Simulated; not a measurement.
# CH4Ge (singlet): one geometry, many settings

What do other methods and options give for CH4Ge (singlet) at this geometry, and how long do they take?

The runs use an electronic-structure code, Gaussian basis; the settings change from run to run.

21 further runs of the same task are left out: 5 that didn't finish, 16 set aside as unsound or not needed.

### Step 1. The system

The geometry is a PBE0/def2-TZVP stationary point (not a proven minimum) of the parent state, kept for this charge and spin. No spin-orbit coupling is included. The filled d shell of Ge may be among the frozen orbitals whatever the setting's name suggests; the logs give the count.

6 atoms, charge 0, spin multiplicity 1.

Atoms are counted from 1 here; the program's logs count them from 0.

Bond lengths: Ge1–C2 1.973 Å, Ge1–H3 1.548 Å, C2–H4 1.089 Å, C2–H5 1.091 Å, C2–H6 1.091 Å. Angles: C2–Ge1–H3 119.8°, Ge1–C2–H4 109.1°, Ge1–C2–H5 109.5°, Ge1–C2–H6 109.5°, H4–C2–H5 109.2°, H4–C2–H6 109.2°, H5–C2–H6 110.2°.

### Step 2. CISD/cc-pVDZ

Contents of in.yaml:

```yaml
crystal:
  periodic: [false, false, false]
  atoms:
    - {symbol: Ge, position_ang: [0.000000, -0.033908, 0.336669]}
    - {symbol: C, position_ang: [0.000000, 0.076047, -1.633008]}
    - {symbol: H, position_ang: [0.000000, 1.264562, 1.179449]}
    - {symbol: H, position_ang: [0.000000, -0.931556, -2.046951]}
    - {symbol: H, position_ang: [0.894568, 0.602256, -1.968225]}
    - {symbol: H, position_ang: [-0.894568, 0.602256, -1.968225]}
basis:
  gaussian: {orbitals: cc-pVDZ}
correlation: {active_space: {ras: {orbitals: [6, 0, 40], electrons: 12, max_holes: 2, max_particles: 2}, fixed_orbitals: true}}
scf: {lower_state_search: off}
output: {forces: true}
```

Run with:

```console
$ dft run in.yaml --threads 1 --pin off --events-out ev --progress --plain --max-ram 2393MiB
```

Standard output:

```text
Functional definition: HF
  name "HF"
  cite "Fock, Z. Phys. 61, 126 (1930) doi:10.1007/BF01340294"
  parent pbe
  exchange = exact_x
  correlation = 0
these checks for a lower state are left out or cut short: starts, cluster_reference, orbital_swaps, neighbouring_geometries, increment
631 factors; integrals over basis functions are off by at most 1.2e-3 eV
mean field evaluation 1: about -57563.5096 eV, gradient 2.1e1 eV
mean field evaluation 2: about -57563.5106 eV, gradient 2.1e1 eV
mean field evaluation 4: about -57564.8570 eV, gradient 2.0e0 eV
mean field evaluation 8: about -57564.8850 eV, gradient 6.7e-3 eV
mean field -57564.88504275 eV, -2115.4705064404 hartree, gradient 9.5e-7 eV, S^2 0.000000; 0 other end points of the search recorded, 0 dependent functions left out
reference -57564.88504275 eV, -2115.4705064404 hartree; 21, 21 occupied and 40, 40 virtual orbitals, 631 factors
state -57571.46480638 eV, -2115.7123082941 hartree
the calculation of the forces begins
Total energy: -57571.46480638 eV, -2115.7123082941 hartree
Atom 0 at     0.000000    -0.033908     0.336669 Å, force     0.000000    -2.538969     1.101615 eV/Å
Atom 1 at     0.000000     0.076047    -1.633008 Å, force    -0.000000     0.881622     0.263545 eV/Å
Atom 2 at     0.000000     1.264562     1.179449 Å, force    -0.000000     1.308275    -0.659210 eV/Å
Atom 3 at     0.000000    -0.931556    -2.046951 Å, force     0.000000    -0.336127     0.088632 eV/Å
Atom 4 at     0.894568     0.602256    -1.968225 Å, force     0.241666     0.342600    -0.397291 eV/Å
Atom 5 at    -0.894568     0.602256    -1.968225 Å, force    -0.241666     0.342600    -0.397291 eV/Å
Dipole moment:     0.000000     0.182604    -0.255844 e Å
Checks for a lower state left out: starts, cluster_reference, orbital_swaps, neighbouring_geometries, increment
```

It took 3.6 s on 1 thread of Arm Neoverse V1, shared host.

From the report: 42,201 determinants.

### Step 3. NEVPT2(20,10)/STO-3G

in.yaml: that of step 2 with these lines changed.

```diff
@@ -10,5 +10,3 @@
 basis:
-  gaussian: {orbitals: cc-pVDZ}
-correlation: {active_space: {ras: {orbitals: [6, 0, 40], electrons: 12, max_holes: 2, max_particles: 2}, fixed_orbitals: true}}
-scf: {lower_state_search: off}
-output: {forces: true}
+  gaussian: {orbitals: STO-3G}
+correlation: {method: sc_nevpt2, electrons: valence, active_space: {window: {electrons: 20, orbitals: 10}}}
```

Launched as before.

Standard output:

```text
Functional definition: HF
  name "HF"
  cite "Fock, Z. Phys. 61, 126 (1930) doi:10.1007/BF01340294"
  parent pbe
  exchange = exact_x
  correlation = 0
298 factors; integrals over basis functions are off by at most 2.5e-5 eV
mean field evaluation 1: about -56909.4975 eV, gradient 7.1e0 eV
mean field evaluation 2: about -56909.5347 eV, gradient 7.1e0 eV
mean field evaluation 4: about -56909.8219 eV, gradient 2.9e-1 eV
mean field evaluation 8: about -56909.8224 eV, gradient 7.2e-7 eV
mean field -56909.82235647 eV, -2091.3973967374 hartree, gradient 5.9e-6 eV, S^2 0.000000; 0 other end points of the search recorded, 0 dependent functions left out; unrestricted orbitals would lower it
reference -56909.82235647 eV, -2091.3973967374 hartree; 21, 21 occupied and 6, 6 virtual orbitals, 298 factors
state -56909.82235647 eV, -2091.3973967374 hartree
state -56909.82235647 eV, -2091.3973967374 hartree; corrected -56911.73674778 eV, -2091.4677493204 hartree
WARN: 10 active orbitals are nearly empty or full. The corrections depend on them more than the energy does, and are more stable in an active space without them
Total energy: -56911.73674778 eV, -2091.4677493204 hartree
```

Wall time 0.57 s (1 thread of Arm Neoverse V1, shared host).

From the report: 1 determinant; active occupations 2.00, 2.00, 2.00, 2.00, 2.00, 2.00, 2.00, 2.00, 2.00, 2.00. The report marks this result as in doubt.

### Step 4. HF/6-31G

in.yaml: that of step 3 with these lines changed.

```diff
@@ -10,3 +10,6 @@
 basis:
-  gaussian: {orbitals: STO-3G}
-correlation: {method: sc_nevpt2, electrons: valence, active_space: {window: {electrons: 20, orbitals: 10}}}
+  gaussian: {orbitals: 6-31G}
+magnetization: {spin_polarized: true, initial_magnetization: 0}
+hamiltonian: {xc: hf}
+scf: {lower_state_search: off}
+output: {orbitals: {seedname: orbitals}}
```

Launched as before.

Standard output:

```text
Functional definition: HF
  name "HF"
  cite "Fock, Z. Phys. 61, 126 (1930) doi:10.1007/BF01340294"
  parent pbe
  exchange = exact_x
  correlation = 0
these checks for a lower state are left out or cut short: stability, starts, cluster_reference, orbital_swaps, neighbouring_geometries, increment
505 factors; integrals over basis functions are off by at most 4.7e-4 eV
mean field evaluation 1: about -57554.9973 eV, gradient 1.3e1 eV
mean field evaluation 2: about -57554.9963 eV, gradient 1.3e1 eV
mean field evaluation 4: about -57555.9876 eV, gradient 1.2e0 eV
mean field evaluation 8: about -57556.0062 eV, gradient 7.9e-3 eV
mean field -57556.00620190 eV, -2115.1442150575 hartree, gradient 1.0e-6 eV, S^2 0.000000; 0 other end points of the search recorded, 0 dependent functions left out
reference -57556.00620190 eV, -2115.1442150575 hartree; 21, 21 occupied and 25, 25 virtual orbitals, 505 factors
Total energy: -57556.00620190 eV, -2115.1442150575 hartree
Checks for a lower state left out: stability, starts, cluster_reference, orbital_swaps, neighbouring_geometries, increment
```

Run time: 0.51 s. Hardware: 1 thread of Arm Neoverse V1, shared host.

From the report: ⟨S²⟩ of the determinant 0.000 (pure singlet: 0.00).

### Step 5. BCCD(T) on RHF/cc-pVDZ

in.yaml: that of step 4 with these lines changed.

```diff
@@ -10,6 +10,5 @@
 basis:
-  gaussian: {orbitals: 6-31G}
-magnetization: {spin_polarized: true, initial_magnetization: 0}
-hamiltonian: {xc: hf}
-scf: {lower_state_search: off}
-output: {orbitals: {seedname: orbitals}}
+  gaussian: {orbitals: cc-pVDZ}
+magnetization: {spin_polarized: false}
+correlation: {method: bccd_t, electrons: outside_noble_gas}
+accuracy: high
```

Same command.

Standard output:

```text
Functional definition: HF
  name "HF"
  cite "Fock, Z. Phys. 61, 126 (1930) doi:10.1007/BF01340294"
  parent pbe
  exchange = exact_x
  correlation = 0
1361 factors; integrals over basis functions are off by at most 4.4e-9 eV
mean field evaluation 1: about -57563.4814 eV, gradient 2.1e1 eV
mean field evaluation 2: about -57563.5109 eV, gradient 2.1e1 eV
mean field evaluation 4: about -57564.8568 eV, gradient 2.0e0 eV
mean field evaluation 8: about -57564.8851 eV, gradient 1.4e-4 eV
mean field evaluation 16: about -57564.8240 eV, gradient 2.0e0 eV
mean field -57564.88514591 eV, -2115.4705102316 hartree, gradient 1.5e-8 eV, S^2 0.000000; 0 other end points of the search recorded, 0 dependent functions left out; unrestricted orbitals would lower it
15 core orbitals not correlated: weight in the atoms' cores, before any rotation towards them, 0.999 or more for the frozen orbitals, at most 0.000 for the correlated occupied ones
reference -57564.88514591 eV, -2115.4705102316 hartree; 6, 6 occupied and 40, 40 virtual orbitals, 1361 factors
second order -6.19366763 eV of doubles, -0.00000000 eV of singles
cycle   1  -6.90780125 eV  change   -7.1e-1 eV  update   7.1e-2
cycle   2  -7.18938802 eV  change   -2.8e-1 eV  update   2.9e-2
cycle   3  -7.21816968 eV  change   -2.9e-2 eV  update   1.2e-2
cycle   4  -7.21677010 eV  change    1.4e-3 eV  update   5.4e-3
cycle   5  -7.21631700 eV  change    4.5e-4 eV  update   1.9e-3
cycle   6  -7.21651991 eV  change   -2.0e-4 eV  update   6.8e-4
cycle   7  -7.21652431 eV  change   -4.4e-6 eV  update   2.1e-4
cycle   8  -7.21660680 eV  change   -8.2e-5 eV  update   7.4e-5
cycle   9  -7.21660658 eV  change    2.2e-7 eV  update   3.0e-5
cycle  10  -7.21661099 eV  change   -4.4e-6 eV  update   1.0e-5
cycle  11  -7.21661189 eV  change   -9.0e-7 eV  update   2.6e-6
cycle  12  -7.21661095 eV  change    9.4e-7 eV  update   7.6e-7
cycle  13  -7.21661077 eV  change    1.8e-7 eV  update   2.6e-7
cycle  14  -7.21661057 eV  change    2.0e-7 eV  update   9.1e-8
cycle  15  -7.21661058 eV  change   -1.3e-8 eV  update   3.7e-8
cycle  16  -7.21661061 eV  change   -2.3e-8 eV  update   2.7e-8
cycle  17  -7.21661052 eV  change    9.1e-8 eV  update   9.3e-8
cycle  18  -7.21661051 eV  change    6.0e-9 eV  update   2.7e-8
cycle  19  -7.21661051 eV  change   -5.1e-9 eV  update   8.9e-9
cycle  20  -7.21661052 eV  change   -1.1e-9 eV  update   4.0e-9
cycle  21  -7.21661052 eV  change   7.7e-10 eV  update   2.3e-9
cycle  22  -7.21661051 eV  change    1.6e-9 eV  update   1.1e-9
cycle  23  -7.21661051 eV  change   5.9e-10 eV  update  3.5e-10
perturbative correction -0.19864811 eV, -0.0073001833 hartree
Total energy: -57572.30040453 eV, -2115.7430159597 hartree
```

It took 3.5 s on 1 thread of Arm Neoverse V1, shared host.

From the report: correlation -7.4153 eV; largest double amplitude 0.11.

### Step 6. MP2 on UHF/cc-pVDZ

in.yaml: that of step 5 with these lines changed.

```diff
@@ -10,5 +10,5 @@
 basis:
-  gaussian: {orbitals: cc-pVDZ}
-magnetization: {spin_polarized: false}
-correlation: {method: bccd_t, electrons: outside_noble_gas}
-accuracy: high
+  gaussian: {orbitals: cc-pVDZ, point_charges: [{charge: 1.00, position_ang: [5.764, 0.558, -0.356]}]}
+magnetization: {spin_polarized: true, initial_magnetization: 0}
+correlation: {method: mp2, electrons: outside_noble_gas}
+output: {forces: true}
```

The command is unchanged.

Standard output:

```text
Functional definition: HF
  name "HF"
  cite "Fock, Z. Phys. 61, 126 (1930) doi:10.1007/BF01340294"
  parent pbe
  exchange = exact_x
  correlation = 0
631 factors; integrals over basis functions are off by at most 1.2e-3 eV
mean field evaluation 1: about -57563.4346 eV, gradient 1.5e1 eV
mean field evaluation 2: about -57563.4357 eV, gradient 1.5e1 eV
mean field evaluation 4: about -57564.7878 eV, gradient 1.4e0 eV
mean field evaluation 8: about -57564.8161 eV, gradient 4.9e-3 eV
mean field evaluation 16: about -57565.0658 eV, gradient 2.3e-1 eV
mean field evaluation 32: about -57564.3157 eV, gradient 2.5e0 eV
mean field -57565.06916648 eV, -2115.4772728627 hartree, gradient 3.0e-6 eV, S^2 0.616453; 6 other end points of the search recorded, 0 dependent functions left out
15 core orbitals not correlated: weight in the atoms' cores, before any rotation towards them, 0.999 or more for the frozen orbitals, at most 0.000 for the correlated occupied ones
reference -57565.06916648 eV, -2115.4772728627 hartree; 6, 6 occupied and 40, 40 virtual orbitals, 631 factors
second order -5.89633630 eV of doubles, -0.00000000 eV of singles
the calculation of the forces begins
Total energy: -57570.96550278 eV, -2115.6939592251 hartree
Atom 0 at     0.000000    -0.033908     0.336669 Å, force     0.098536    -1.925583     0.890443 eV/Å
Atom 1 at     0.000000     0.076047    -1.633008 Å, force    -0.089442     0.632852     0.383898 eV/Å
Atom 2 at     0.000000     1.264562     1.179449 Å, force    -0.041524     0.975529    -0.540031 eV/Å
Atom 3 at     0.000000    -0.931556    -2.046951 Å, force    -0.009636    -0.387904     0.009991 eV/Å
Atom 4 at     0.894568     0.602256    -1.968225 Å, force     0.297360     0.375934    -0.373192 eV/Å
Atom 5 at    -0.894568     0.602256    -1.968225 Å, force    -0.268538     0.339799    -0.384685 eV/Å
Dipole moment:    -0.139718     0.129247    -0.235595 e Å
```

Run time: 3.5 s. Hardware: 1 thread of Arm Neoverse V1, shared host.

From the report: ⟨S²⟩ of the determinant 0.616 (pure singlet: 0.00). The determinant is far from a pure spin state, so its energy mixes those of several spin states (harmless only where they are near-degenerate, as at dissociation).

(Part 1 of 2 ends here.)
